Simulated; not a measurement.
# TePd: the cost of one run


1 further run of the same task is left out (set aside as unsound or not needed).

## 1. The system as given

Symmetry: P6_3/mmc, No. 194, hexagonal system. Conventional cell: a = 4.152 Å, b = 4.152 Å, c = 5.672 Å, α = 90.00°, β = 90.00°, γ = 120.00°. Te (site symmetry -6m2) has 6 Pd at 2.79 Å as nearest neighbours. Around Pd (site symmetry -3m) lie 6 Te at 2.79 Å and 2 Pd at 2.84 Å.

Coordinates:

```
CELL_PARAMETERS angstrom
4.15210 0.00000 0.00000
-2.07605 3.59582 0.00000
0.00000 0.00000 5.67190
ATOMIC_POSITIONS crystal
Te 0.33333 0.66667 0.25000
Te 0.66667 0.33333 0.75000
Pd 0.00000 0.00000 0.00000
Pd 0.00000 0.00000 0.50000
```

The structure comes from the Crystallography Open Database.

## 2. Another functional, on a distorted cell: r2SCAN

The change: strain xx, yy, zz, yz, xz, xy = -0.9, -0.9, +8.1, +0.0, +0.0, +0.0 %.

File input.yaml:

```yaml
crystal:
  lattice:
    - [4.113691325, 0.0, 0.0]
    - [-2.0568456626, 3.5625611908, 0.0]
    - [0.0, 0.0, 6.129905925]
  atoms:
    - { symbol: Te, position: [0.3333333333, 0.6666666667, 0.25] }
    - { symbol: Te, position: [0.6666666667, 0.3333333333, 0.75] }
    - { symbol: Pd, position: [0.0, 0.0, 0.0] }
    - { symbol: Pd, position: [0.0, 0.0, 0.5] }
basis:
  ecutwfc: 500
kpoints:
  mp_grid: { grid: [12, 12, 8] }
hamiltonian:
  xc: r2scan
scf:
  occupations: { method: gaussian, width: 0.1 }
output:
  forces: true
  stress: true
  eigenvalues: true
```

Run with:

```
$ dft run input.yaml --threads 1 --pin off --max-ram 1331MiB --backend cpu --events-out ev --progress --plain --runs-dir out
```

**Question.** How long does this run take on 1 thread of an x86-64 CPU, shared host, and how much memory does it need?

About 62 s, with a peak of 0.76 GiB.
